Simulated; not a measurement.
# The gallium atom (doublet): density functionals in def2-TZVPD

Aim: run the gallium atom (doublet) with a set of functionals in one basis and compare levels, spin and time.

The runs use an electronic-structure code, Gaussian basis; def2-TZVPD, all electrons in the functionals, frozen cores in the correlation of double hybrids and RPA.

To be run: SPW92, PBE, BLYP, revPBE, r2SCAN, B97M-V, PBE0, B3LYP, r2SCANh, r2SCAN0, BHLYP, CAM-B3LYP, wB97X-V, wB97M-V, HSE06, B2PLYP, PBE-QIDH, RPA-PBE.

### 1 The atom

A free atom, in its lowest state of this spin that the program finds. No spin-orbit coupling is included. The filled d shell of Ga may be among the frozen orbitals whatever the setting's name suggests; the logs give the count.

1 atom, charge 0, spin multiplicity 2.

No dispersion term is added; B97M-V, wB97X-V, wB97M-V hold VV10 nonlocal correlation. B3LYP takes the VWN-RPA correlation. HSE06 is the plane-wave form.

### 2 SPW92 (unrestricted)

The input, in.yaml:

```yaml
crystal:
  periodic: [false, false, false]
  atoms:
    - {symbol: Ga, position_ang: [0.000000, 0.000000, 0.000000]}
basis:
  gaussian: {orbitals: def2-TZVPD}
magnetization: {spin_polarized: true, initial_magnetization: 1}
hamiltonian: {xc: {name: SPW92}}
```

On the command line:

```sh
$ dft run in.yaml --threads 1 --pin off --events-out ev --progress --plain --max-ram 2393MiB
```

Standard output:

```text
Functional definition: SPW92
  name "SPW92"
  cite "Dirac, Proc. Camb. Phil. Soc. 26, 376 (1930) doi:10.1017/S0305004100016108"
  cite "Slater, Phys. Rev. 81, 385 (1951) doi:10.1103/PhysRev.81.385"
  cite "Perdew & Wang, Phys. Rev. B 45, 13244 (1992) doi:10.1103/PhysRevB.45.13244"
  exchange = slater_x
  correlation = pw_c
376 factors; their error is unknown
mean field evaluation 1: about -52293.5967 eV, gradient 1.8e1 eV
mean field evaluation 2: about -52292.9932 eV, gradient 2.7e1 eV
mean field evaluation 4: about -52294.0247 eV, gradient 2.4e-1 eV
mean field evaluation 8: about -52294.0073 eV, gradient 1.8e-3 eV
mean field evaluation 16: about -52294.0073 eV, gradient 4.6e-2 eV
mean field evaluation 32: about -52294.0073 eV, gradient 1.5e-5 eV
mean field -52294.00730316 eV, -1921.7693222398 hartree, gradient 3.0e-5 eV, S^2 0.750914; 2 other end points of the search recorded, 0 dependent functions left out
reference -52294.00732434 eV, -1921.7693230183 hartree; 16, 15 occupied and 38, 39 virtual orbitals, 376 factors
Total energy: -52294.00732434 eV, -1921.7693230183 hartree
```

Run time: 0.48 s. Hardware: 1 thread of AMD EPYC 9R14, shared host.

From the report: ⟨S²⟩ of the determinant 0.751 (pure doublet: 0.75).

### 3 PBE (unrestricted)

Edit in.yaml of step 2 so:

```diff
@@ -7,2 +7,3 @@
 magnetization: {spin_polarized: true, initial_magnetization: 1}
-hamiltonian: {xc: {name: SPW92}}
+hamiltonian: {xc: {name: PBE}}
+output: {orbitals: {seedname: orbitals}}
```

Same command.

Standard output:

```text
Functional definition: PBE
  name "PBE"
  cite "Perdew, Burke & Ernzerhof, Phys. Rev. Lett. 77, 3865 (1996) doi:10.1103/PhysRevLett.77.3865"
  parent pbe
  parameter kappa = 0.804
  parameter beta = 0.06672455060314922
  exchange = pbe_x(kappa = kappa, mu = beta*pi^2/3)
  correlation = pbe_c(beta = beta)
376 factors; their error is unknown
mean field evaluation 1: about -52368.4313 eV, gradient 1.5e1 eV
mean field evaluation 2: about -52368.0722 eV, gradient 2.3e1 eV
mean field evaluation 4: about -52368.7480 eV, gradient 1.6e-1 eV
mean field evaluation 8: about -52368.7301 eV, gradient 1.4e-4 eV
mean field evaluation 16: about -52368.7301 eV, gradient 3.0e-5 eV
mean field evaluation 32: about -52368.7301 eV, gradient 2.9e-5 eV
mean field -52368.73010397 eV, -1924.5153345206 hartree, gradient 3.7e-6 eV, S^2 0.752301; 3 other end points of the search recorded, 0 dependent functions left out
reference -52368.73012874 eV, -1924.5153354310 hartree; 16, 15 occupied and 38, 39 virtual orbitals, 376 factors
Total energy: -52368.73012874 eV, -1924.5153354310 hartree
```

It took 0.9 s on 1 thread of AMD EPYC 9R14, shared host.

From the report: ⟨S²⟩ of the determinant 0.752 (pure doublet: 0.75).

### 4 BLYP (unrestricted)

Edit in.yaml of step 3 so:

```diff
@@ -7,3 +7,2 @@
 magnetization: {spin_polarized: true, initial_magnetization: 1}
-hamiltonian: {xc: {name: PBE}}
-output: {orbitals: {seedname: orbitals}}
+hamiltonian: {xc: {name: BLYP}}
```

Same command.

Standard output:

```text
Functional definition: BLYP
  name "BLYP"
  cite "Becke, Phys. Rev. A 38, 3098 (1988) doi:10.1103/PhysRevA.38.3098"
  cite "Lee, Yang & Parr, Phys. Rev. B 37, 785 (1988) doi:10.1103/PhysRevB.37.785"
  parameter beta = 0.0042
  parameter a = 0.04918
  parameter b = 0.132
  parameter c = 0.2533
  parameter d = 0.349
  exchange = b88_x(beta = beta)
  correlation = lyp_c(a = a, b = b, c = c, d = d)
376 factors; their error is unknown
mean field evaluation 1: about -52378.4911 eV, gradient 1.7e1 eV
mean field evaluation 2: about -52378.0496 eV, gradient 2.5e1 eV
mean field evaluation 4: about -52378.8687 eV, gradient 1.6e-1 eV
mean field evaluation 8: about -52378.8507 eV, gradient 1.5e-4 eV
mean field evaluation 16: about -52378.8507 eV, gradient 2.0e-5 eV
mean field -52378.85069718 eV, -1924.8872594613 hartree, gradient 3.2e-6 eV, S^2 0.751604; 1 other end points of the search recorded, 0 dependent functions left out
reference -52378.85089288 eV, -1924.8872666529 hartree; 16, 15 occupied and 38, 39 virtual orbitals, 376 factors
Total energy: -52378.85089288 eV, -1924.8872666529 hartree
```

Wall time 0.72 s (1 thread of AMD EPYC 9R14, shared host).

From the report: ⟨S²⟩ of the determinant 0.752 (pure doublet: 0.75).

### 5 revPBE (unrestricted)

Edit in.yaml of step 4 so:

```diff
@@ -7,2 +7,2 @@
 magnetization: {spin_polarized: true, initial_magnetization: 1}
-hamiltonian: {xc: {name: BLYP}}
+hamiltonian: {xc: {name: revPBE}}
```

Same command.

Standard output:

```text
Functional definition: revPBE
  name "revPBE"
  cite "Zhang & Yang, Phys. Rev. Lett. 80, 890 (1998) doi:10.1103/PhysRevLett.80.890"
  cite "Perdew, Burke & Ernzerhof, Phys. Rev. Lett. 77, 3865 (1996) doi:10.1103/PhysRevLett.77.3865"
  parameter kappa = 1.245
  parameter beta = 0.06672455060314922
  exchange = pbe_x(kappa = kappa, mu = beta*pi^2/3)
  correlation = pbe_c(beta = beta)
376 factors; their error is unknown
mean field evaluation 1: about -52372.6874 eV, gradient 1.5e1 eV
mean field evaluation 2: about -52372.3709 eV, gradient 2.1e1 eV
mean field evaluation 4: about -52372.9776 eV, gradient 1.7e-1 eV
mean field evaluation 8: about -52372.9597 eV, gradient 1.6e-4 eV
mean field evaluation 16: about -52372.9597 eV, gradient 4.2e-5 eV
mean field evaluation 32: about -52372.9597 eV, gradient 4.2e-5 eV
mean field -52372.95973596 eV, -1924.6707706293 hartree, gradient 6.7e-6 eV, S^2 0.752835; 3 other end points of the search recorded, 0 dependent functions left out
reference -52372.95976668 eV, -1924.6707717582 hartree; 16, 15 occupied and 38, 39 virtual orbitals, 376 factors
Total energy: -52372.95976668 eV, -1924.6707717582 hartree
```

Run time: 0.87 s. Hardware: 1 thread of AMD EPYC 9R14, shared host.

From the report: ⟨S²⟩ of the determinant 0.753 (pure doublet: 0.75).

### 6 r2SCAN (unrestricted)

Edit in.yaml of step 5 so:

```diff
@@ -7,2 +7,2 @@
 magnetization: {spin_polarized: true, initial_magnetization: 1}
-hamiltonian: {xc: {name: revPBE}}
+hamiltonian: {xc: {name: r2SCAN}}
```

Launched as before.

Standard output (excerpt; [...] marks lines left out):

```text
Functional definition: r2SCAN
  name "r2SCAN"
  cite "Furness, Kaplan, Ning, Perdew & Sun, J. Phys. Chem. Lett. 11, 8208 (2020) doi:10.1021/acs.jpclett.0c02405"
  cite "Furness, Kaplan, Ning, Perdew & Sun, J. Phys. Chem. Lett. 11, 9248 (2020) doi:10.1021/acs.jpclett.0c03077"
  parent r2scan
[...]
376 factors; their error is unknown
[...]
mean field -52376.19925513 eV, -1924.7898207629 hartree, gradient 4.1e-5 eV, S^2 0.756122; 3 other end points of the search recorded, 0 dependent functions left out
reference -52376.19926504 eV, -1924.7898211274 hartree; 16, 15 occupied and 38, 39 virtual orbitals, 376 factors
Total energy: -52376.19926504 eV, -1924.7898211274 hartree
```

Wall time 2.4 s (1 thread of AMD EPYC 9R14, shared host).

From the report: ⟨S²⟩ of the determinant 0.756 (pure doublet: 0.75).

### 7 B97M-V (unrestricted)

Edit in.yaml of step 6 so:

```diff
@@ -7,2 +7,2 @@
 magnetization: {spin_polarized: true, initial_magnetization: 1}
-hamiltonian: {xc: {name: r2SCAN}}
+hamiltonian: {xc: {name: B97M-V}}
```

Launched as before.

Standard output (excerpt; [...] marks lines left out):

```text
Functional definition: B97M-V
  name "B97M-V"
  cite "Mardirossian & Head-Gordon, J. Chem. Phys. 142, 074111 (2015) doi:10.1063/1.4907719"
  cite "Becke, J. Chem. Phys. 107, 8554 (1997) doi:10.1063/1.475007"
  cite "Vydrov & Van Voorhis, J. Chem. Phys. 133, 244103 (2010) doi:10.1063/1.3521275"
  # Of w^i u^j: cxij and so on, Table III.
[...]
  gx(w, u) = cx00 + cx01*u + cx02*u^2 + (cx10 + cx11*u)*w
  gss(w, u) = css00 + css02*u^2 + css10*w + (css32*w^3 + css42*w^4)*u^2
  gos(w, u) = cos00 + cos01*u + cos03*u^3 + cos10*w + cos32*w^3*u^2
[...]
      + integral(e_c_pw_mod_opposite_spin*gos(b97_w_opposite, b97_u_opposite)) + vv10(b, c)
376 factors; their error is unknown
[...]
mean field -52366.45737104 eV, -1924.4318131259 hartree, gradient 3.5e-5 eV, S^2 0.752215; 3 other end points of the search recorded, 0 dependent functions left out
reference -52366.45740762 eV, -1924.4318144703 hartree; 16, 15 occupied and 38, 39 virtual orbitals, 376 factors
Total energy: -52366.45740762 eV, -1924.4318144703 hartree
```

Wall time 2.9 s (1 thread of AMD EPYC 9R14, shared host).

From the report: ⟨S²⟩ of the determinant 0.752 (pure doublet: 0.75).

### 8 PBE0 (unrestricted)

Edit in.yaml of step 7 so:

```diff
@@ -7,2 +7,3 @@
 magnetization: {spin_polarized: true, initial_magnetization: 1}
-hamiltonian: {xc: {name: B97M-V}}
+hamiltonian: {xc: {name: PBE0}}
+output: {orbitals: {seedname: orbitals}}
```

Same command.

Standard output:

```text
Functional definition: PBE0
  name "PBE0"
  cite "Adamo & Barone, J. Chem. Phys. 110, 6158 (1999) doi:10.1063/1.478522"
  cite "Perdew, Burke & Ernzerhof, Phys. Rev. Lett. 77, 3865 (1996) doi:10.1103/PhysRevLett.77.3865"
  parent pbe
  parameter a = 0.25
  parameter kappa = 0.804
  parameter beta = 0.06672455060314922
  exchange = (1 - a)*pbe_x(kappa = kappa, mu = beta*pi^2/3) + a*exact_x
  correlation = pbe_c(beta = beta)
339 factors; integrals over basis functions are off by at most 1.4e-4 eV
mean field evaluation 1: about -52369.6252 eV, gradient 8.3e0 eV
mean field evaluation 2: about -52369.6077 eV, gradient 9.9e0 eV
mean field evaluation 4: about -52369.7345 eV, gradient 5.4e-1 eV
mean field evaluation 8: about -52369.7357 eV, gradient 6.1e-3 eV
mean field -52369.73567657 eV, -1924.5522886320 hartree, gradient 5.2e-5 eV, S^2 0.753773; 0 other end points of the search recorded, 0 dependent functions left out
reference -52369.73569511 eV, -1924.5522893135 hartree; 16, 15 occupied and 38, 39 virtual orbitals, 339 factors
Total energy: -52369.73569511 eV, -1924.5522893135 hartree
```

Run time: 0.66 s. Hardware: 1 thread of AMD EPYC 9R14, shared host.

From the report: ⟨S²⟩ of the determinant 0.754 (pure doublet: 0.75).

### 9 B3LYP (unrestricted)

Edit in.yaml of step 8 so:

```diff
@@ -7,3 +7,2 @@
 magnetization: {spin_polarized: true, initial_magnetization: 1}
-hamiltonian: {xc: {name: PBE0}}
-output: {orbitals: {seedname: orbitals}}
+hamiltonian: {xc: {name: B3LYP}}
```

Same command.

Standard output (excerpt; [...] marks lines left out):

```text
Functional definition: B3LYP
  name "B3LYP"
  cite "Stephens, Devlin, Chabalowski & Frisch, J. Phys. Chem. 98, 11623 (1994) doi:10.1021/j100096a001"
  cite "Becke, Phys. Rev. A 38, 3098 (1988) doi:10.1103/PhysRevA.38.3098"
  cite "Lee, Yang & Parr, Phys. Rev. B 37, 785 (1988) doi:10.1103/PhysRevB.37.785"
  cite "Vosko, Wilk & Nusair, Can. J. Phys. 58, 1200 (1980) doi:10.1139/p80-159"
[...]
339 factors; integrals over basis functions are off by at most 1.4e-4 eV
[...]
mean field -52378.14454602 eV, -1924.8613088846 hartree, gradient 3.2e-5 eV, S^2 0.752405; 1 other end points of the search recorded, 0 dependent functions left out
reference -52378.14469217 eV, -1924.8613142558 hartree; 16, 15 occupied and 38, 39 virtual orbitals, 339 factors
Total energy: -52378.14469217 eV, -1924.8613142558 hartree
```

Wall time 0.99 s (1 thread of AMD EPYC 9R14, shared host).

From the report: ⟨S²⟩ of the determinant 0.752 (pure doublet: 0.75).

### 10 r2SCANh (unrestricted)

Edit in.yaml of step 9 so:

```diff
@@ -7,2 +7,2 @@
 magnetization: {spin_polarized: true, initial_magnetization: 1}
-hamiltonian: {xc: {name: B3LYP}}
+hamiltonian: {xc: {name: r2SCANh}}
```

Same command.

Standard output (excerpt; [...] marks lines left out):

```text
Functional definition: r2SCANh
  name "r2SCANh"
  cite "Bursch, Neugebauer, Ehlert & Grimme, J. Chem. Phys. 156, 134105 (2022) doi:10.1063/5.0086040"
  cite "Furness, Kaplan, Ning, Perdew & Sun, J. Phys. Chem. Lett. 11, 8208 (2020) doi:10.1021/acs.jpclett.0c02405"
  cite "Furness, Kaplan, Ning, Perdew & Sun, J. Phys. Chem. Lett. 11, 9248 (2020) doi:10.1021/acs.jpclett.0c03077"
  parent r2scan
[...]
339 factors; integrals over basis functions are off by at most 1.4e-4 eV
[...]
mean field -52375.92426105 eV, -1924.7797149172 hartree, gradient 6.9e-5 eV, S^2 0.756364; 1 other end points of the search recorded, 0 dependent functions left out
reference -52375.92427006 eV, -1924.7797152480 hartree; 16, 15 occupied and 38, 39 virtual orbitals, 339 factors
Total energy: -52375.92427006 eV, -1924.7797152480 hartree
```

It took 2 s on 1 thread of AMD EPYC 9R14, shared host.

From the report: ⟨S²⟩ of the determinant 0.756 (pure doublet: 0.75).

(Part 1 of 2 ends here.)
